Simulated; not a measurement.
# K3YF6: a F vacancy, part 2 of 4

Aim: put a F vacancy into a supercell of K3YF6, relax it, and see where its spin, its levels and any extra charge sit.

DFT PBE, scalar-relativistic, plane waves, PAW.

### 3 Relaxing the defect cell

Atoms within 3.2 Å of the site are nudged at random by about 0.03 Å and given small starting moments, so that symmetry and spin can break.

File input.yaml:

```yaml
crystal:
  lattice:
    - [9.43621, 0.0, 0.0]
    - [0.0, 9.43621, 0.0]
    - [0.0, 0.0, 9.43621]
  atoms:
    - { symbol: K, position: [0.75, 0.75, 0.75] }
    - { symbol: K, position: [0.25, 0.25, 0.75] }
    - { symbol: K, position: [0.25, 0.75, 0.25] }
    - { symbol: K, position: [0.75, 0.25, 0.25] }
    - { symbol: K, position: [0.25, 0.25, 0.25] }
    - { symbol: K, position: [0.75, 0.75, 0.25] }
    - { symbol: K, position: [0.75, 0.25, 0.75] }
    - { symbol: K, position: [0.25, 0.75, 0.75] }
    - { symbol: K, position: [0.5041967569, 0.5001706136, 0.4986310613], spin: 0.5 }
    - { symbol: K, position: [0.0, 0.0, 0.5] }
    - { symbol: K, position: [0.0, 0.5, 0.0] }
    - { symbol: K, position: [0.5, 0.0, 0.0] }
    - { symbol: "Y", position: [0.0, 0.0, 0.0] }
    - { symbol: "Y", position: [0.5, 0.5, 0.0] }
    - { symbol: "Y", position: [0.5, 0.0, 0.5] }
    - { symbol: "Y", position: [-0.0006084377, 0.4965273075, 0.4964788774], spin: 0.5 }
    - { symbol: F, position: [0.731166, 0.0, 0.5] }
    - { symbol: F, position: [0.731166, 0.5, 0.0] }
    - { symbol: F, position: [0.231166, 0.0, 0.0] }
    - { symbol: F, position: [0.5, 0.5, 0.231166] }
    - { symbol: F, position: [0.0, 0.0, 0.231166] }
    - { symbol: F, position: [0.0007187259, 0.5053230804, 0.7313012935], spin: 0.5 }
    - { symbol: F, position: [0.5, 0.0, 0.731166] }
    - { symbol: F, position: [0.768834, 0.5, 0.5] }
    - { symbol: F, position: [0.268834, 0.0, 0.5] }
    - { symbol: F, position: [0.268834, 0.5, 0.0] }
    - { symbol: F, position: [0.768834, 0.0, 0.0] }
    - { symbol: F, position: [0.5, 0.231166, 0.5] }
    - { symbol: F, position: [0.0014847068, 0.7358729504, 0.5003195343], spin: 0.5 }
    - { symbol: F, position: [0.0, 0.231166, 0.0] }
    - { symbol: F, position: [0.5, 0.731166, 0.0] }
    - { symbol: F, position: [0.5, 0.768834, 0.5] }
    - { symbol: F, position: [0.004372544, 0.2701340367, 0.5057613938], spin: 0.5 }
    - { symbol: F, position: [0.0, 0.768834, 0.0] }
    - { symbol: F, position: [0.5, 0.268834, 0.0] }
    - { symbol: F, position: [0.5, 0.5, 0.768834] }
    - { symbol: F, position: [0.0, 0.0, 0.768834] }
    - { symbol: F, position: [-0.0003215738, 0.4989054338, 0.2700301163], spin: 0.5 }
    - { symbol: F, position: [0.5, 0.0, 0.268834] }
magnetization:
  spin_polarized: true
basis:
  ecutwfc: 420
  fft_grid_basis: typed
kpoints:
  mp_grid: { grid: [1, 1, 1] }
hamiltonian:
  xc: pbe
scf:
  occupations: { method: gaussian, width: 0.05 }
output:
  forces: true
  stress: false
  eigenvalues: false
  bader: false
  write_density: false
  volumetric_format: npy
  populations: true
relax:
  adjacent_minimum: "off"
  max_steps: 30
  f_tol: 0.05
```

The run is started by

```sh
dft run input.yaml --threads 4 --pin off --max-ram 10240MiB --backend cpu --events-out ev --progress --plain --runs-dir out
```

Standard output:

```text
settings of this run that can trade accuracy for cost: output.eigenvalues: false. Do not mix this run's numbers with those of runs without the same settings; the input reference describes each key
Warning: RAYON_NUM_THREADS=4 ignored (pool sized by the plan → 4); use --threads N
Engine: dft, aarch64-unknown-linux-gnu
Pseudopotentials: kind: paw
Pseudopotential: K, paw, valence charge 9, recommended cutoff 420 eV (normal), K.paw
Pseudopotential: Y, paw, valence charge 11, recommended cutoff 420 eV (normal), Y.paw
Pseudopotential: F, paw, valence charge 7, recommended cutoff 420 eV (normal), F.paw
Functional definition: PBE
  parameter kappa = 0.804
  parameter beta = 0.06672455060314922
  exchange = pbe_x(kappa = kappa, mu = beta*pi^2/3)
  correlation = pbe_c(beta = beta)
Crystal: 39 atoms, lattice volume = 840.220 Å³
Basis set: ecut = 420 eV, 16375 PW (Γ), exchange–correlation on 128×128×128 points (8 copies of the dense FFT grid, shifted against one another)
Bands: 197, of which v1, the nominal top of the filled ones, is band 157 counted from 1 (156 counted from 0)
Symmetry: 1 space group operations
Space group: P1 (ITA 1), of the structure as read, at distance tolerance 9.4e-5 Å
Magnetic group: BNS 1.1 (UNI 1), of the structure as read, at distance tolerance 9.4e-5 Å
k-points: 1
Non-local potential: K, projectors of the file, l = 0: 3, l = 1: 2, l = 2: 2
Non-local potential: Y, projectors of the file, l = 0: 3, l = 1: 2, l = 2: 2, l = 3: 1
Non-local potential: F, projectors of the file, l = 0: 2, l = 1: 2, l = 2: 1
PAW form: soft (Blöchl's): semilocal exchange-correlation on the pseudo side does not see the compensation charge
PAW one-centre angular grid: K, 110 points (default); XC on 64 Gauss nodes
PAW one-centre angular grid: Y, 590 points (default); XC on 64 Gauss nodes
PAW one-centre angular grid: F, 110 points (default); XC on 64 Gauss nodes
Initial density: superposition of atomic densities (chi_scale 0.1, normalization cell, long waves kept (reshape's long-wave potential 0.35 eV rms))
Starting moments: Σ|m| = 3 μB on 6 of 39 sites
Initial wavefunctions: pseudopotential atomic-orbital guess
Functional: x = pbe(κ = 0.804, μ = 0.2195149727645171), c = pbe(β = 0.06672455060314922)
SCF iter   1: F=—  HF=-52542.718064 eV  |F-HF|=—  |Δ(HF+E_count)|=         —  Δρ=7.33e-2 (↑7.33e-2 ↓6.59e-2)  dr2=1.45e2  dr2_m=8.59e-1  M=1.000 μB ∫|m|=1.290 μB  β_m=0.30  ethr=3.10e-3  ⟨swp⟩=9.0  Hψ=1929  notcnv=0  defer=22
Mixer restart at iter 1: flushing history
preconditioner: auto → Resta (q_TF=auto, 2.314 Å⁻¹)  ε∞=3.6  [insulator: Δε(μ)=0.270 eV  Ē_g=11.471 eV  σ=0.050 eV  W_gap=1.00  n_scr=178 (ndim 8)  ℏωp=18.6 eV  f_vac=0.003  D(μ)=0.02/eV (n_scr^D=0)  ε∞_Penn≈3.6]
spin=Collinear: Resta preconditioning applied to the charge; magnetization (m = ρ↑ − ρ↓) channel mixes plain (no charge-response kernel on spin).
SCF iter   2: F=—  HF=-52506.643209 eV  |F-HF|=—  |Δ(HF+E_count)|=    3.61e1  Δρ=2.38e-2 (↑2.38e-2 ↓1.98e-2)  dr2=2.21e1  dr2_m=5.41e-1  M=1.000 μB ∫|m|=1.164 μB  β_m=0.36  ethr=3.10e-3  ⟨swp⟩=4.0  Hψ=1211  notcnv=0  defer=67
SCF iter   3: F=—  HF=-52501.105057 eV  |F-HF|=—  |Δ(HF+E_count)|=    5.54e0  Δρ=1.23e-2 (↑1.06e-2 ↓1.23e-2)  dr2=6.38e0  dr2_m=2.26e-1  M=1.000 μB ∫|m|=1.087 μB  β_m=0.59  ethr=3.10e-3  ⟨swp⟩=3.0  Hψ=751  notcnv=0  defer=65
SCF iter   4: F=—  HF=-52501.081836 eV  |F-HF|=—  |Δ(HF+E_count)|=   2.32e-2  Δρ=5.46e-3 (↑5.46e-3 ↓4.80e-3)  dr2=6.89e-1  dr2_m=3.99e-3  M=1.000 μB ∫|m|=1.020 μB  β_m=0.62  ethr=2.04e-3  ⟨swp⟩=3.0  Hψ=1094  notcnv=0  defer=68
SCF iter   5: F=—  HF=-52501.002092 eV  |F-HF|=—  |Δ(HF+E_count)|=   7.97e-2  Δρ=1.93e-3 (↑1.81e-3 ↓1.93e-3)  dr2=1.29e-1  dr2_m=2.74e-4  M=1.000 μB ∫|m|=1.012 μB  β_m=0.70  ethr=2.20e-4  ⟨swp⟩=2.0  Hψ=746  notcnv=0  defer=68
SCF iter   6: F=—  HF=-52501.042773 eV  |F-HF|=—  |Δ(HF+E_count)|=         —  Δρ=4.88e-4 (↑4.84e-4 ↓4.88e-4)  dr2=6.89e-3  dr2_m=5.31e-5  M=1.000 μB ∫|m|=1.010 μB  β_m=0.70  ethr=4.14e-5  ⟨swp⟩=3.5  Hψ=816  notcnv=0  defer=68
SCF iter   7: F=—  HF=-52501.050361 eV  |F-HF|=—  |Δ(HF+E_count)|=   7.59e-3  Δρ=2.87e-4 (↑2.53e-4 ↓2.87e-4)  dr2=2.13e-3  dr2_m=1.70e-5  M=1.000 μB ∫|m|=1.010 μB  β_m=0.77  ethr=2.20e-6  ⟨swp⟩=2.0  Hψ=684  notcnv=0  defer=68
SCF iter   8: F=—  HF=-52501.052132 eV  |F-HF|=—  |Δ(HF+E_count)|=   1.77e-3  Δρ=2.02e-4 (↑2.02e-4 ↓2.02e-4)  dr2=1.04e-3  dr2_m=2.16e-6  M=1.000 μB ∫|m|=1.010 μB  β_m=0.71  ethr=6.79e-7  ⟨swp⟩=2.0  Hψ=737  notcnv=0  defer=68
SCF iter   9: F=—  HF=-52501.052353 eV  |F-HF|=—  |Δ(HF+E_count)|=   2.20e-4  Δρ=3.13e-5 (↑3.13e-5 ↓2.91e-5)  dr2=4.15e-5  dr2_m=4.69e-7  M=1.000 μB ∫|m|=1.010 μB  β_m=0.85  ethr=3.31e-7  ⟨swp⟩=2.0  Hψ=675  notcnv=0  defer=68
SCF iter  10: F=—  HF=-52501.052382 eV  |F-HF|=—  |Δ(HF+E_count)|=   2.93e-5  Δρ=1.91e-5 (↑1.89e-5 ↓1.91e-5)  dr2=8.77e-6  dr2_m=1.10e-8  M=1.000 μB ∫|m|=1.010 μB  β_m=0.80  ethr=1.33e-8  ⟨swp⟩=2.0  Hψ=672  notcnv=0  defer=68
SCF iter  11: F=-52501.052381 eV  HF=-52501.052383 eV  |F-HF|=1.77e-6  |Δ(HF+E_count)|=   8.13e-7  Δρ=1.04e-5 (↑1.04e-5 ↓1.04e-5)  dr2=2.65e-6  dr2_m=2.34e-9  M=1.000 μB ∫|m|=1.010 μB  ethr=2.80e-9  ⟨swp⟩=1.0  Hψ=1074  notcnv=0
SCF 1 converged in 11 iterations: F = -52501.052381 eV  dr2 = 2.65e-6
relax step   1: F+E_penalty+E_count = -52501.05238104 eV  Δ(F+E_penalty+E_count) = +0.000e0 eV  max|allowed force component| = 9.661e-1 eV/Å  Δτ_max = 0.0000 Å  (11 SCF iters, dr2 threshold 6.25e-5 eV, accepted)
[... from here on, the SCF cycles and remarks between the steps are left out, and one step in 2 is shown ...]
relax step   2: F+E_penalty+E_count = -52501.21000073 eV  Δ(F+E_penalty+E_count) = -1.576e-1 eV  max|allowed force component| = 2.768e-1 eV/Å  Δτ_max = 0.1726 Å  (6 SCF iters, dr2 threshold 5.83e-5 eV, accepted)
relax step   4: F+E_penalty+E_count = -52501.52528682 eV  Δ(F+E_penalty+E_count) = -1.801e-1 eV  max|allowed force component| = 7.337e-1 eV/Å  Δτ_max = 0.1957 Å  (8 SCF iters, dr2 threshold 8.10e-6 eV, accepted)
relax step   6: F+E_penalty+E_count = -52502.14647001 eV  Δ(F+E_penalty+E_count) = -2.940e-1 eV  max|allowed force component| = 4.578e-1 eV/Å  Δτ_max = 0.1948 Å  (7 SCF iters, dr2 threshold 1.00e-4 eV, accepted)
relax step   8: F+E_penalty+E_count = -52502.64596710 eV  Δ(F+E_penalty+E_count) = -2.604e-1 eV  max|allowed force component| = 1.426e-1 eV/Å  Δτ_max = 0.1952 Å  (8 SCF iters, dr2 threshold 1.28e-5 eV, accepted)
relax step  10: F+E_penalty+E_count = -52503.02801170 eV  Δ(F+E_penalty+E_count) = -1.712e-1 eV  max|allowed force component| = 2.692e-1 eV/Å  Δτ_max = 0.1946 Å  (8 SCF iters, dr2 threshold 1.59e-5 eV, accepted)
relax step  12: F+E_penalty+E_count = -52503.27562457 eV  Δ(F+E_penalty+E_count) = -9.105e-2 eV  max|allowed force component| = 1.213e-1 eV/Å  Δτ_max = 0.1962 Å  (7 SCF iters, dr2 threshold 1.25e-5 eV, accepted)
relax step  14: F+E_penalty+E_count = -52503.39907502 eV  Δ(F+E_penalty+E_count) = -7.702e-2 eV  max|allowed force component| = 7.305e-2 eV/Å  Δτ_max = 0.2000 Å  (7 SCF iters, dr2 threshold 2.25e-5 eV, accepted)
relax step  16: F+E_penalty+E_count = -52503.50712159 eV  Δ(F+E_penalty+E_count) = -4.588e-2 eV  max|allowed force component| = 1.078e-1 eV/Å  Δτ_max = 0.1913 Å  (9 SCF iters, accepted)
relax step  18: F+E_penalty+E_count = -52503.55104320 eV  Δ(F+E_penalty+E_count) = -1.432e-6 eV  max|allowed force component| = 3.210e-2 eV/Å  Δτ_max = 0.0000 Å  (4 SCF iters, accepted)
relax step  20: F+E_penalty+E_count = -52503.56051789 eV  Δ(F+E_penalty+E_count) = -9.475e-3 eV  max|allowed force component| = 2.699e-2 eV/Å  Δτ_max = 0.0951 Å  (9 SCF iters, accepted)
relax step  22: F+E_penalty+E_count = -52503.56587327 eV  Δ(F+E_penalty+E_count) = -4.360e-3 eV  max|allowed force component| = 2.739e-2 eV/Å  Δτ_max = 0.0221 Å  (6 SCF iters, dr2 threshold 3.54e-6 eV, accepted)
relax step  23: F+E_penalty+E_count = -52503.56587369 eV  Δ(F+E_penalty+E_count) = -4.136e-7 eV  max|allowed force component| = 2.738e-2 eV/Å  Δτ_max = 0.0000 Å  (3 SCF iters, accepted)
SCF converged after 3 iterations
Magnetization: 1.0000 μB (157.0000 up, 156.0000 down)
Absolute magnetization: 1.0093 μB (∫|ρ↑−ρ↓|, with the PAW one-centre terms)
Spin contamination: 0.0003 ħ² per cell (⟨S²⟩ above its minimum at these occupations)
Per-site moments (μB) at R_I (Å): [(0.0011893742562374588, 1.12695581415564), (0.0028678660521864407, 1.1262613844685776), (0.009076212589162054, 1.101861733832399), (0.0011460528060641313, 1.1168912709623018), (0.007410240179538988, 1.1249671603427414), (0.0010518469577992465, 1.132917520056568), (0.001056655400867494, 1.1183842954469967), (0.006199377984153086, 1.1163281303423476), (0.013040345923204508, 1.074902980146582), (0.0009988364420646463, 1.1050601211924838), (0.0009823662293905893, 1.1125259572527149), (0.0005211579207881727, 1.0978848308616294), (0.00020822799976766195, 0.9071723374624774), (0.0005344220050164032, 0.9070139947057009), (0.0003969563209774377, 0.9056285154568972), (0.028446763027406164, 0.8878147709462763), (0.0003871795619631411, 0.9091000632494383), (0.0004061811783182247, 0.9114246443683968), (0.000627290241058262, 0.9107852600900539), (0.0018562121302461208, 0.9100620611551463), (0.0007186243009818078, 0.9117790703606499), (0.003793577085331341, 0.9031849185120935), (0.0004045523805823304, 0.912233269178804), (0.00597167355830981, 0.8878147709462763), (0.0019457156080957881, 0.9056285154568972), (0.003144845830953246, 0.9112363431620062), (0.0002515689265614816, 0.9095497961488662), (0.0032437763719417897, 0.9121246916924834), (0.0036376489434474836, 0.9007704651509348), (0.00046106174592972437, 0.9073120608276497), (0.00038101212899415197, 0.9099023975118113), (0.0023649164959634755, 0.912027278640325), (0.0036966727467146092, 0.9043573489389947), (0.0005027872929216404, 0.9081813687045384), (0.0004958997977594647, 0.9070139947057009), (0.003543028771239634, 0.9113103477589557), (0.0003627297481066161, 0.9071723374624774), (0.0034883845460387895, 0.902241072750456), (0.0012778017276302391, 0.9123489775540674)]
Free energy (F): -52503.565874 eV
Harris-Foulkes:  -52503.565874 eV  (|F-HF|=2.70e-8)
Internal energy: -52503.565874 eV  (E = F + TS)
E sigma→0 (E₀):  -52503.565874 eV
Fermi energy:    5.402846 eV
--- Per-component energies (eV) ---
  E_band       = -2985.242006
  E_kinetic    = 9018.655713
  E_local      = -26564.444123  (includes V_loc(G=0)·N_el)
  E_nonlocal   = 2032.620356
  E_hartree    = 9873.058783
  E_xc         = -4166.433587
  E_vxc        = -5146.019195  (∫ρ·V_xc dr)
  E_paw        = -25290.385871  (= ΣΔE_a)
  E_vpaw       = -2072.220404  (= ΣTr[D̂ρ^β])
  E_aug_tail   = 0.047359  (compensation charges beyond the density's cutoff)
  E_ewald      = -17406.684504
  E_smearing   = -0.000000  (= −TS)
  E_closure    = -0.000000  (closes the sum)
  Σ components = -52503.565874   (vs F -52503.565874, Δ=0.00e0)
--- Forces (eV/Å), atoms counted from 1 ---
  atom   1  K     -0.00314444     0.00379874     0.00059765
  atom   2  K     -0.00042339     0.00666274    -0.01224487
  atom   3  K      0.00301258     0.00964956    -0.00082173
  atom   4  K      0.00033508    -0.00462045     0.00223311
  atom   5  K     -0.00028154    -0.00822531     0.00386123
  atom   6  K     -0.00535429     0.00331805     0.00441002
  atom   7  K     -0.00790877     0.00151822    -0.00479953
  atom   8  K     -0.01410678     0.00492680     0.00037899
  atom   9  K      0.00249560     0.00336590     0.00154678
  atom  10  K     -0.00394062    -0.00303086    -0.01045634
  atom  11  K     -0.00391522     0.00257909     0.00377697
  atom  12  K      0.00338772    -0.00311918    -0.00197545
  atom  13  Y     -0.02321861     0.01940206     0.02737910
  atom  14  Y      0.00196909     0.01511506    -0.01681276
  atom  15  Y      0.02337137    -0.00616314    -0.02148268
  atom  16  Y      0.00245408    -0.00185033    -0.01271675
  atom  17  F     -0.00635336     0.00449891     0.00992178
  atom  18  F      0.00209158     0.00319009    -0.00635292
  atom  19  F     -0.00150016    -0.00601246     0.00462166
  atom  20  F     -0.00485097     0.00049135     0.00399204
  atom  21  F     -0.00346945     0.00667929    -0.00589193
  atom  22  F     -0.00265876     0.00247293     0.00716395
  atom  23  F     -0.00344333    -0.00084013     0.00505544
  atom  24  F      0.00096285    -0.00321033     0.00190319
  atom  25  F     -0.00610704     0.00219045     0.01207326
  atom  26  F      0.00041931    -0.01032631    -0.00390715
  atom  27  F      0.00990558    -0.00262792    -0.00282484
  atom  28  F     -0.00804963    -0.00751071     0.00890402
  atom  29  F     -0.00224812    -0.00968428     0.00181164
  atom  30  F      0.00595376    -0.01526338     0.00312728
  atom  31  F      0.00350781    -0.01837098     0.01141608
  atom  32  F      0.00527700     0.01763960    -0.01148421
  atom  33  F      0.00140060     0.00680249     0.00367277
  atom  34  F      0.00751521    -0.00329038    -0.02190260
  atom  35  F     -0.00171098     0.00991525    -0.00238433
  atom  36  F      0.01827008    -0.01746429     0.01492144
  atom  37  F      0.01060618    -0.00490095    -0.00120831
  atom  38  F      0.00374154     0.00510116     0.00173781
  atom  39  F     -0.00402058    -0.00282284     0.00277499
  max |Σ_I F_I| component: 2.90e-5 eV/Å
--- Relaxed structure (23 steps of the walk, 22 accepted, 0 SCFs on fresh bases) ---
  F+E_penalty+E_count = -52503.56587369 eV   max|allowed force component| = 2.738e-2 eV/Å
  atoms:
    - { symbol: K, position: [0.7615092657690465, 0.7248956441736665, 0.7615609318902755] }
    - { symbol: K, position: [0.2640592350805389, 0.22648487594232206, 0.7488242516763555] }
    - { symbol: K, position: [0.22209742993486578, 0.774110021555736, 0.22776362565355637] }
    - { symbol: K, position: [0.7159942443636038, 0.2607350973547859, 0.2560866224248291] }
    - { symbol: K, position: [0.23787637670837675, 0.2677855794017083, 0.22957556717743988] }
    - { symbol: K, position: [0.7360065269213422, 0.7842184865273245, 0.2442779149276006] }
    - { symbol: K, position: [0.7788493945867307, 0.23771119924525477, 0.7462450859290773] }
    - { symbol: K, position: [0.2852053270322412, 0.740058460341449, 0.7487913527317501] }
    - { symbol: K, position: [0.5016547384747813, 0.5016886295693934, 0.49801834547620166] }
    - { symbol: K, position: [0.00131480590742795, -0.0028252297473266457, 0.5006168108529265] }
    - { symbol: K, position: [1.714778203443403e-6, 0.5002950710653147, 0.0001768646759293041] }
    - { symbol: K, position: [0.5029582970396442, 0.0034054005805302253, -0.004574633960286606] }
    - { symbol: Y, position: [-0.0016721184569254343, 0.0012904994527541587, -0.00114546777522474] }
    - { symbol: Y, position: [0.5027015269986387, 0.5015066371395961, -0.0011712360511400548] }
    - { symbol: Y, position: [0.4995847137778748, 0.001752797645285069, 0.4998506918983278] }
    - { symbol: Y, position: [-0.01047486901293281, 0.4975640330754051, 0.5011934795039965] }
    - { symbol: F, position: [0.7238023267473882, 0.03238124932944603, 0.442087889924804] }
    - { symbol: F, position: [0.7191359852707654, 0.4579880841685223, -0.07920814817227906] }
    - { symbol: F, position: [0.21705626821446508, -0.05663695488460031, -0.06075170352523432] }
    - { symbol: F, position: [0.5931594736299343, 0.5287466200929898, 0.2126956149755667] }
    - { symbol: F, position: [0.08075444509268657, 0.02531516049482238, 0.21679678600272773] }
    - { symbol: F, position: [0.0231254262759718, 0.590239113888259, 0.7112482211712011] }
    - { symbol: F, position: [0.532696607805767, 0.09326759905994647, 0.7130488920951172] }
    - { symbol: F, position: [0.7697656980729202, 0.45873396656017545, 0.5483290811368299] }
    - { symbol: F, position: [0.27732395311013475, -0.02432350939658129, 0.5635103718798786] }
    - { symbol: F, position: [0.2845733809028056, 0.5471590844346107, 0.07052822198655011] }
    - { symbol: F, position: [0.7817377486171178, 0.05223810589692213, 0.0702353453245296] }
    - { symbol: F, position: [0.4610537567497971, 0.21755365191448053, 0.417043013082549] }
    - { symbol: F, position: [-0.04253646995783701, 0.7113110489746073, 0.4185046898361278] }
    - { symbol: F, position: [0.0519858997183366, 0.2233280299916934, -0.04755641020242946] }
    - { symbol: F, position: [0.5408205755042894, 0.7266829604555093, -0.05104176153744675] }
    - { symbol: F, position: [0.5425383742690004, 0.785913017615969, 0.5802758069493098] }
    - { symbol: F, position: [0.03391906247921655, 0.28485798360559883, 0.5834481623086998] }
    - { symbol: F, position: [-0.04829425913749011, 0.7782106351432496, 0.04885192623109279] }
    - { symbol: F, position: [0.4637648365116974, 0.2774314063587916, 0.04954715701938177] }
    - { symbol: F, position: [0.4151284044462488, 0.47632990754300797, 0.7831650697949829] }
    - { symbol: F, position: [-0.0873297523354888, -0.02327243488159671, 0.7835024431523274] }
    - { symbol: F, position: [-0.021026053331862693, 0.4081594703356727, 0.2875964959686607] }
    - { symbol: F, position: [0.46785442354067774, -0.08535797762469362, 0.2845749041654382] }
--- Löwdin populations: 39 sites ---
  site symbol       q [e]    m [muB]
     0      K      8.1314     0.0038
     1      K      8.1522     0.0263
     2      K      8.2039     0.0879
     3      K      8.1323     0.0040
     4      K      8.1933     0.0728
     5      K      8.1363     0.0080
     6      K      8.1337     0.0056
     7      K      8.1896     0.0667
     8      K      8.2596     0.1479
     9      K      8.1480     0.0174
    10      K      8.1445     0.0146
    11      K      8.1348     0.0027
    12      Y      9.6074     0.0016
    13      Y      9.6015     0.0038
    14      Y      9.6021     0.0043
    15      Y      9.7483     0.2999
    16      F      7.6215     0.0004
    17      F      7.6236     0.0005
    18      F      7.6229     0.0021
    19      F      7.6231     0.0031
    20      F      7.6265     0.0023
    21      F      7.6108     0.0031
    22      F      7.6252     0.0007
    23      F      7.6045     0.0221
    24      F      7.6193     0.0032
    25      F      7.6246     0.0046
    26      F      7.6211     0.0002
    27      F      7.6242     0.0043
    28      F      7.6074     0.0032
    29      F      7.6195     0.0011
    30      F      7.6231     0.0009
    31      F      7.6243     0.0038
    32      F      7.6131     0.0029
    33      F      7.6211     0.0012
    34      F      7.6208     0.0011
    35      F      7.6243     0.0046
    36      F      7.6193     0.0004
    37      F      7.6095     0.0031
    38      F      7.6250     0.0023
  spilling = 0.003918 (of n_electrons = 313.000000)
settings of this run that can trade accuracy for cost: output.eigenvalues: false. Do not mix this run's numbers with those of runs without the same settings; the input reference describes each key
```

Run time: 2.7 min. Hardware: 4 threads of Arm Neoverse V1, shared host; peak memory 1.2 GiB.

| step | energy from step 1 (eV) | largest force component (eV/Å) |
| --- | --- | --- |
| 1 | 0.000 | 0.966 |
| 2 | -0.158 | 0.277 |
| 3 | -0.293 | 0.314 |
| 4 | -0.473 | 0.734 |
| 5 | -0.800 | 1.017 |
| 6 | -1.094 | 0.458 |
| 7 | -1.333 | 0.251 |
| 8 | -1.594 | 0.143 |
| 9 | -1.804 | 0.222 |
| 10 | -1.976 | 0.269 |
| 11 | -2.132 | 0.173 |
| 12 | -2.223 | 0.121 |
| 13 | -2.270 | 0.215 |
| 14 | -2.347 | 0.073 |
| 15 | -2.409 | 0.066 |
| 16 | -2.455 | 0.108 |
| 17 | -2.499 | 0.032 |
| 18 | -2.499 | 0.032 |
| 19 | -2.498 | 0.083 |
| 20 | -2.508 | 0.027 |
| 21 | -2.509 | 0.071 |
| 22 | -2.513 | 0.027 |
| 23 | -2.513 | 0.027 |

(Part 2 of 4 ends here.)
